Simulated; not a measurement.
# LiCd: energies, forces and stress near the listed structure

How do energy, forces, pressure and gap of LiCd change under further strains and shifts, distortions that keep the symmetry? Each case is one self-consistent run.

Computed with an electronic-structure code (DFT PBE, scalar-relativistic, plane waves, PAW, unless a step's input says otherwise).

## Step 1: The starting structure

The structure is cubic, space group Fd-3m (No. 227). The conventional cell has a = 6.665 Å, b = 6.665 Å, c = 6.665 Å, α = 90.00°, β = 90.00°, γ = 90.00°. Li (site symmetry -43m) is surrounded by 4 Li at 2.89 Å and 4 Cd at 2.89 Å. Around Cd (site symmetry -43m) lie 4 Cd at 2.89 Å and 4 Li at 2.89 Å.

As a file:

```cif
data_structure
_symmetry_space_group_name_H-M 'Fd-3m:1'
_symmetry_Int_Tables_number 227
_cell_length_a 6.6648
_cell_length_b 6.6648
_cell_length_c 6.6648
_cell_angle_alpha 90.000
_cell_angle_beta 90.000
_cell_angle_gamma 90.000
_cell_volume 296.05
loop_
_atom_site_label
_atom_site_type_symbol
_atom_site_symmetry_multiplicity
_atom_site_Wyckoff_symbol
_atom_site_fract_x
_atom_site_fract_y
_atom_site_fract_z
_atom_site_occupancy
Li1 Li 8 b 0.25000 0.75000 0.25000 1
Cd1 Cd 8 a 0.25000 0.25000 0.25000 1
```

The structure comes from the Materials Project (structure only).

## Step 2: A change within the space group

Against the listed cell: strain xx, yy, zz, yz, xz, xy = +1.4, +1.4, +1.4, +0.0, +0.0, +0.0 %.

Input file input.yaml:

```yaml
crystal:
  lattice:
    - [0.0, 3.3799073825, 3.3799073825]
    - [3.3799073825, 0.0, 3.3799073825]
    - [3.3799073825, 3.3799073825, 0.0]
  atoms:
    - { symbol: Li, position: [0.25, 0.25, 0.25] }
    - { symbol: Li, position: [0.0, 0.0, 0.0] }
    - { symbol: Cd, position: [0.75, 0.75, 0.75] }
    - { symbol: Cd, position: [0.5, 0.5, 0.5] }
basis:
  ecutwfc: 420
kpoints:
  mp_grid: { grid: [12, 12, 12] }
hamiltonian:
  xc: pbe
scf:
  occupations: { method: gaussian, width: 0.1 }
output:
  forces: true
  stress: true
  eigenvalues: true
```

Launch:

```console
$ dft run input.yaml --threads 1 --pin off --max-ram 1331MiB --backend cpu --events-out ev --progress --plain --runs-dir out
```

Standard output, cut to the lines that bear on the results:

```text
Warning: RAYON_NUM_THREADS=1 ignored (pool sized by the plan → 1); use --threads N
[...]
Pseudopotentials: kind: paw
Pseudopotential: Li, paw, valence charge 3, recommended cutoff 420 eV (normal), Li.paw
Pseudopotential: Cd, paw, valence charge 20, recommended cutoff 420 eV (normal), Cd.paw
Functional definition: PBE
[...]
Crystal: 4 atoms, lattice volume = 77.223 Å³
Basis set: ecut = 420 eV, 1459 PW (Γ), exchange–correlation on 64×64×64 points (8 copies of the dense FFT grid, shifted against one another)
Bands: 28, of which v1, the nominal top of the filled ones, is band 23 counted from 1 (22 counted from 0)
Symmetry: 48 space group operations
Space group: Fd-3m (ITA 227), of the structure as read, at distance tolerance 4.3e-5 Å
k-points: 72 of 1728
[...]
SCF iter   1: F=—  HF=-16919.320571 eV  |F-HF|=—  |Δ(HF+E_count)|=         —  Δρ=7.77e-4  dr2=9.91e-4  ethr=1.77e-3  ⟨swp⟩=5.9  Hψ=7693  notcnv=0
[...]
SCF iter   6: F=-16919.320904 eV  HF=-16919.320904 eV  |F-HF|=5.31e-9  |Δ(HF+E_count)|=   2.50e-7  Δρ=3.83e-6  dr2=1.01e-8  ethr=2.17e-10  ⟨swp⟩=5.5  Hψ=7050  notcnv=0
[...]
SCF converged after 6 iterations
Free energy (F): -16919.320904 eV
[...]
E sigma→0 (E₀):  -16919.316358 eV
Entropy (-TS):   -0.009092 eV (-2.273 meV/atom)
Fermi energy:    8.692403 eV
[...]
--- Forces (eV/Å), atoms counted from 1 ---
  atom   1  Li    -0.00000000    -0.00000000    -0.00000000
  atom   2  Li    -0.00000000    -0.00000000    -0.00000000
  atom   3  Cd    -0.00000000    -0.00000000    -0.00000000
  atom   4  Cd    -0.00000000     0.00000000     0.00000000
[...]
--- Stress (GPa, compression-positive) ---
       -0.432702      -0.000000       0.000000
       -0.000000      -0.432702       0.000000
        0.000000       0.000000      -0.432702
  P = ⅓ Tr σ = -0.4327 GPa (-4.327 kbar)
--- Band table (eV; the first three rows and the last of 72) ---
[...]
```

Run time: 8.5 s. Hardware: 1 thread of an Arm CPU, shared host; peak memory 0.39 GiB.

## Step 3: Variant: n_extra_bands 1

input.yaml: that of step 2 with these lines changed.

```diff
@@ -18,5 +18,6 @@
   occupations: { method: gaussian, width: 0.1 }
+  n_extra_bands: 1
 output:
   forces: true
+  eigenvalues: true
   stress: true
-  eigenvalues: true
```

Launch:

```console
$ dft run input.yaml --threads 1 --pin off --max-ram 1331MiB --backend cpu --events-out ev --progress --plain --runs-dir out
```

Standard output, cut to the lines that bear on the results:

```text
Warning: RAYON_NUM_THREADS=1 ignored (pool sized by the plan → 1); use --threads N
scf.n_extra_bands = 1 over 23 filled bands (N_el = 46.0): the run solves 24 bands
[...]
[... 4 set-up lines as earlier in the session ...]
[...]
Crystal: 4 atoms, lattice volume = 77.223 Å³
Basis set: ecut = 420 eV, 1459 PW (Γ), exchange–correlation on 64×64×64 points (8 copies of the dense FFT grid, shifted against one another)
Bands: 24, of which v1, the nominal top of the filled ones, is band 23 counted from 1 (22 counted from 0)
[... 2 set-up lines as earlier in the session ...]
k-points: 72 of 1728
[...]
SCF iter   1: F=—  HF=-16919.320524 eV  |F-HF|=—  |Δ(HF+E_count)|=         —  Δρ=7.70e-4  dr2=9.72e-4  ethr=1.77e-3  ⟨swp⟩=4.6  Hψ=6024  notcnv=0
[...]
SCF iter   6: F=-16919.320904 eV  HF=-16919.320904 eV  |F-HF|=6.74e-9  |Δ(HF+E_count)|=   2.06e-7  Δρ=4.12e-6  dr2=1.11e-8  ethr=2.17e-10  ⟨swp⟩=3.3  Hψ=5441  notcnv=0
[...]
SCF converged after 6 iterations
Free energy (F): -16919.320904 eV
[...]
E sigma→0 (E₀):  -16919.316358 eV
Entropy (-TS):   -0.009092 eV (-2.273 meV/atom)
Fermi energy:    8.692400 eV
[...]
--- Forces (eV/Å), atoms counted from 1 ---
  atom   1  Li     0.00000000     0.00000000     0.00000000
  atom   2  Li     0.00000000    -0.00000000     0.00000000
  atom   3  Cd     0.00000000    -0.00000000    -0.00000000
  atom   4  Cd    -0.00000000     0.00000000     0.00000000
[...]
--- Stress (GPa, compression-positive) ---
       -0.432701       0.000000      -0.000000
        0.000000      -0.432701      -0.000000
       -0.000000       0.000000      -0.432701
  P = ⅓ Tr σ = -0.4327 GPa (-4.327 kbar)
--- Band table (eV; the first three rows and the last of 72) ---
[... band rows left out ...]
[...]
```

It took 8.9 s on 1 thread of an Arm CPU, shared host; peak memory 0.38 GiB.

```csv
run,ending,energy change,pressure (GPa),gap (eV),force (eV/Å),cycles,time
step 2,converged,0,-0.4,0.00,0.00,6,8.5 s
variant,converged,0.0 meV/atom,-0.4,0.00,0.00,6,8.9 s
```

Energy and cycle count are those of the reference, so the change (band count) left the result and the number of cycles as they were.

## Step 4: A change within a subgroup

What differs from the listed cell: strain xx, yy, zz, yz, xz, xy = -3.7, -2.2, -2.2, +0.0, +0.0, +0.0 %; atoms moved by 0.15 Å root mean square, at most 0.15 Å.

Input file input.yaml:

```yaml
crystal:
  lattice:
    - [0.0, 3.2581740656, 3.2581740656]
    - [3.2081877597, 0.0, 3.2581740656]
    - [3.2081877597, 3.2581740656, 0.0]
  atoms:
    - { symbol: Li, position: [0.272506164, 0.227493836, 0.227493836] }
    - { symbol: Li, position: [0.022506164, -0.022506164, -0.022506164] }
    - { symbol: Cd, position: [0.727493836, 0.772506164, 0.772506164] }
    - { symbol: Cd, position: [0.477493836, 0.522506164, 0.522506164] }
basis:
  ecutwfc: 420
kpoints:
  mp_grid: { grid: [10, 10, 10] }
hamiltonian:
  xc: pbe
scf:
  occupations: { method: gaussian, width: 0.1 }
output:
  forces: true
  stress: true
  eigenvalues: true
  populations: true
```

Launch:

```console
$ dft run input.yaml --threads 1 --pin off --max-ram 1331MiB --backend cpu --events-out ev --progress --plain --runs-dir out
```

Standard output:

```text
Warning: RAYON_NUM_THREADS=1 ignored (pool sized by the plan → 1); use --threads N
Engine: dft, aarch64-unknown-linux-gnu
[... 4 set-up lines as earlier in the session ...]
  parameter kappa = 0.804
  parameter beta = 0.06672455060314922
  exchange = pbe_x(kappa = kappa, mu = beta*pi^2/3)
  correlation = pbe_c(beta = beta)
Crystal: 4 atoms, lattice volume = 68.114 Å³
Basis set: ecut = 420 eV, 1355 PW (Γ), exchange–correlation on 64×64×64 points (8 copies of the dense FFT grid, shifted against one another)
Bands: 28, of which v1, the nominal top of the filled ones, is band 23 counted from 1 (22 counted from 0)
Symmetry: 8 space group operations
Space group: I41md (ITA 109), of the structure as read, at distance tolerance 4.1e-5 Å
k-points: 102 of 1000 (time reversal used)
Non-local potential: Li, projectors of the file, l = 0: 3, l = 1: 2, l = 2: 1
Non-local potential: Cd, projectors of the file, l = 0: 3, l = 1: 2, l = 2: 2, l = 3: 1
PAW form: soft (Blöchl's): semilocal exchange-correlation on the pseudo side does not see the compensation charge
PAW one-centre angular grid: Li, 110 points (default); XC on 64 Gauss nodes
PAW one-centre angular grid: Cd, 590 points (default); XC on 64 Gauss nodes
Initial density: superposition of atomic densities (neutral atoms: chi_scale 0, normalization atom), corrected by the library's trained network
Initial wavefunctions: pseudopotential atomic-orbital guess
Functional: x = pbe(κ = 0.804, μ = 0.2195149727645171), c = pbe(β = 0.06672455060314922)
SCF iter   1: F=—  HF=-16919.068562 eV  |F-HF|=—  |Δ(HF+E_count)|=         —  Δρ=9.45e-4  dr2=1.16e-3  ethr=1.77e-3  ⟨swp⟩=6.0  Hψ=11013  notcnv=0
preconditioner: auto → Kerker (q_TF=auto, 2.556 Å⁻¹)  [metal: Δε(μ)=0.062 eV  Ē_g=11.714 eV  σ=0.100 eV  W_gap=0.34  n_scr=14 (ndim 8)  ℏωp=22.9 eV  f_vac=0.000  D(μ)=1.46/eV (n_scr^D=14)]
SCF iter   2: F=—  HF=-16919.069157 eV  |F-HF|=—  |Δ(HF+E_count)|=   5.95e-4  Δρ=6.06e-4  dr2=5.54e-4  ethr=2.51e-6  ⟨swp⟩=2.1  Hψ=4734  notcnv=0
SCF iter   3: F=—  HF=-16919.069024 eV  |F-HF|=—  |Δ(HF+E_count)|=   1.33e-4  Δρ=2.00e-4  dr2=7.21e-5  ethr=1.20e-6  ⟨swp⟩=2.0  Hψ=3100  notcnv=0
SCF iter   4: F=—  HF=-16919.069014 eV  |F-HF|=—  |Δ(HF+E_count)|=   9.40e-6  Δρ=7.66e-5  dr2=2.79e-6  ethr=1.57e-7  ⟨swp⟩=2.4  Hψ=3905  notcnv=0
SCF iter   5: F=—  HF=-16919.069015 eV  |F-HF|=—  |Δ(HF+E_count)|=   6.67e-7  Δρ=2.05e-5  dr2=2.51e-7  ethr=6.06e-9  ⟨swp⟩=2.2  Hψ=4302  notcnv=0
SCF iter   6: F=-16919.069015 eV  HF=-16919.069015 eV  |F-HF|=3.53e-9  |Δ(HF+E_count)|=   1.14e-7  Δρ=4.64e-6  dr2=2.06e-8  ethr=2.17e-10  ⟨swp⟩=5.9  Hψ=9783  notcnv=0
SCF 1 converged in 6 iterations: F = -16919.069015 eV  dr2 = 2.06e-8
SCF converged after 6 iterations
Free energy (F): -16919.069015 eV
Harris-Foulkes:  -16919.069015 eV  (|F-HF|=3.53e-9)
Internal energy: -16919.061720 eV  (E = F + TS)
E sigma→0 (E₀):  -16919.065368 eV
Entropy (-TS):   -0.007295 eV (-1.824 meV/atom)
Fermi energy:    10.123843 eV
--- Per-component energies (eV) ---
  E_band       = -1086.869760
  E_kinetic    = 1056.108507
  E_local      = -7434.539421  (includes V_loc(G=0)·N_el)
  E_nonlocal   = -4.512239
  E_hartree    = 3434.259817
  E_xc         = -378.046705
  E_vxc        = -475.221879  (∫ρ·V_xc dr)
  E_paw        = -8203.369347  (= ΣΔE_a)
  E_vpaw       = -1097.225658  (= ΣTr[D̂ρ^β])
  E_aug_tail   = 0.000060  (compensation charges beyond the density's cutoff)
  E_ewald      = -5388.962392
  E_smearing   = -0.007295  (= −TS)
  E_closure    = 0.000000  (closes the sum)
  Σ components = -16919.069015   (vs F -16919.069015, Δ=0.00e0)
--- Forces (eV/Å), atoms counted from 1 ---
  atom   1  Li     0.47702759     0.00000000     0.00000000
  atom   2  Li     0.47702759     0.00000000    -0.00000000
  atom   3  Cd    -0.47694488    -0.00000000    -0.00000000
  atom   4  Cd    -0.47694488    -0.00000000     0.00000000
  max |Σ_I F_I| component: 1.65e-4 eV/Å
--- Stress (GPa, compression-positive) ---
        6.435383      -0.000000       0.000000
       -0.000000       5.982161      -0.000000
        0.000000      -0.000000       5.982161
  P = ⅓ Tr σ = 6.1332 GPa (61.332 kbar)
--- Band table (eV; the first three rows and the last of 102) ---
  k-point 0: bands = ["-92.6617", "-92.6515", "-53.7204", "-53.7204", "-53.7175", "-53.6772", "-53.6718", "-53.6718", "-36.0145", "-35.9824", "0.9257", "0.9719", "0.9719", "0.9986", "1.0278", "1.7257", "1.7257", "1.7419", "2.0062", "2.0244", "2.7433", "13.5884", "13.6391", "13.6391", "13.7390", "13.8089", "13.8089", "15.3941"]
  k-point 1: bands = ["-92.6616", "-92.6517", "-53.7210", "-53.7206", "-53.7167", "-53.6776", "-53.6716", "-53.6716", "-36.0139", "-35.9830", "0.9029", "0.9252", "0.9706", "1.0580", "1.0678", "1.6981", "1.7198", "1.7401", "2.0113", "2.0263", "2.8587", "11.9214", "12.9887", "12.9947", "14.4898", "14.5598", "14.6059", "15.3605"]
  k-point 2: bands = ["-92.6610", "-92.6522", "-53.7221", "-53.7213", "-53.7152", "-53.6787", "-53.6709", "-53.6709", "-36.0122", "-35.9846", "0.8754", "0.8932", "0.9797", "1.1171", "1.1192", "1.6500", "1.7142", "1.7287", "2.0201", "2.0273", "3.1959", "10.1446", "12.4482", "12.4688", "14.3143", "14.4850", "14.8569", "15.5109"]
  k-point 101: bands = ["-92.6566", "-92.6566", "-53.7260", "-53.7260", "-53.6963", "-53.6963", "-53.6673", "-53.6673", "-35.9983", "-35.9983", "0.7937", "0.7937", "1.1667", "1.1667", "1.4492", "1.4492", "1.5965", "1.5965", "2.1290", "2.1290", "6.3997", "6.3997", "8.7404", "8.7404", "14.5511", "14.5511", "16.9577", "16.9577"]
--- Löwdin populations: 4 sites ---
  site symbol       q [e]
     0     Li      2.9450
     1     Li      2.9450
     2     Cd     19.3888
     3     Cd     19.3888
  spilling = 0.028966 (of n_electrons = 46.000000)
```

It took 25 s on 1 thread of an Arm CPU, shared host; peak memory 0.44 GiB.

Site by site:

```csv
atom,Löwdin electrons
Li1,2.95
Li2,2.95
Cd3,19.39
Cd4,19.39
```

The Löwdin counts miss 1.33 of the 46 electrons, which the atomic orbitals do not span, so they are no charges.

## Step 5: A distortion that keeps the symmetry

The change: strain xx, yy, zz, yz, xz, xy = +1.0, +1.0, +1.0, +0.0, +0.0, +0.0 %.

Input file input.yaml:

```yaml
crystal:
  lattice:
    - [0.0, 3.3666443493, 3.3666443493]
    - [3.3666443493, 0.0, 3.3666443493]
    - [3.3666443493, 3.3666443493, 0.0]
  atoms:
    - { symbol: Li, position: [0.25, 0.25, 0.25] }
    - { symbol: Li, position: [0.0, 0.0, 0.0] }
    - { symbol: Cd, position: [0.75, 0.75, 0.75] }
    - { symbol: Cd, position: [0.5, 0.5, 0.5] }
basis:
  ecutwfc: 420
kpoints:
  mp_grid: { grid: [12, 12, 12] }
hamiltonian:
  xc: pbe
scf:
  occupations: { method: gaussian, width: 0.1 }
output:
  forces: true
  stress: true
  eigenvalues: true
  populations: true
```

Launch:

```console
$ dft run input.yaml --threads 1 --pin off --max-ram 1331MiB --backend cpu --events-out ev --progress --plain --runs-dir out
```

Standard output, cut to the lines that bear on the results:

```text
Warning: RAYON_NUM_THREADS=1 ignored (pool sized by the plan → 1); use --threads N
[...]
[... 4 set-up lines as earlier in the session ...]
[...]
Crystal: 4 atoms, lattice volume = 76.317 Å³
Basis set: ecut = 420 eV, 1459 PW (Γ), exchange–correlation on 64×64×64 points (8 copies of the dense FFT grid, shifted against one another)
Bands: 28, of which v1, the nominal top of the filled ones, is band 23 counted from 1 (22 counted from 0)
[... 1 set-up line as earlier in the session ...]
Space group: Fd-3m (ITA 227), of the structure as read, at distance tolerance 4.2e-5 Å
k-points: 72 of 1728
[...]
SCF iter   1: F=—  HF=-16919.321922 eV  |F-HF|=—  |Δ(HF+E_count)|=         —  Δρ=7.91e-4  dr2=1.02e-3  ethr=1.77e-3  ⟨swp⟩=5.9  Hψ=7680  notcnv=0
[...]
SCF converged after 6 iterations
Free energy (F): -16919.322235 eV
[...]
E sigma→0 (E₀):  -16919.317726 eV
Entropy (-TS):   -0.009018 eV (-2.254 meV/atom)
Fermi energy:    8.830013 eV
[...]
--- Forces (eV/Å), atoms counted from 1 ---
  atom   1  Li    -0.00000000    -0.00000000     0.00000000
  atom   2  Li    -0.00000000    -0.00000000    -0.00000000
  atom   3  Cd    -0.00000000     0.00000000     0.00000000
  atom   4  Cd    -0.00000000     0.00000000     0.00000000
[...]
--- Stress (GPa, compression-positive) ---
       -0.031548      -0.000000       0.000000
       -0.000000      -0.031548      -0.000000
       -0.000000       0.000000      -0.031548
  P = ⅓ Tr σ = -0.0315 GPa (-0.315 kbar)
--- Band table (eV; the first three rows and the last of 72) ---
[...]
--- Löwdin populations: 4 sites ---
  site symbol       q [e]
     0     Li      2.9387
     1     Li      2.9387
     2     Cd     19.4013
     3     Cd     19.4013
  spilling = 0.028694 (of n_electrons = 46.000000)
```

Wall time 11 s (1 thread of an Arm CPU, shared host); peak memory 0.39 GiB.

By site:

```csv
atom,Löwdin electrons
Li1,2.94
Li2,2.94
Cd3,19.40
Cd4,19.40
```

The Löwdin counts miss 1.32 of the 46 electrons, which the atomic orbitals do not span, so they are no charges.

## Step 6: Results

| step | case | energy (meV/atom) | pressure (GPa) | largest force (eV/Å) | gap on the mesh (eV) |
| --- | --- | --- | --- | --- | --- |
| 2 | a change within the space group | +0.0 | -0.4 | 0.00 | 0.00 |
| 4 | a change within a subgroup | +62.7* | 6.1 | 0.48 | 0.00 |
| 5 | a distortion that keeps the symmetry | -0.3 | 0.0 | 0.00 | 0.00 |

Energies are counted from step 2, with the smearing taken to zero; a star marks another k mesh, which can shift energies by itself, so starred rows don't rank against the others. A gap of 0.00 means none on the mesh at this level.

**Reading.** Among the distorted cells of the listed formula and level the largest force, 0.48 eV/Å, comes in step 4, shared by 4 atoms. The distorted cells of the listed formula and level show no gap on the mesh.
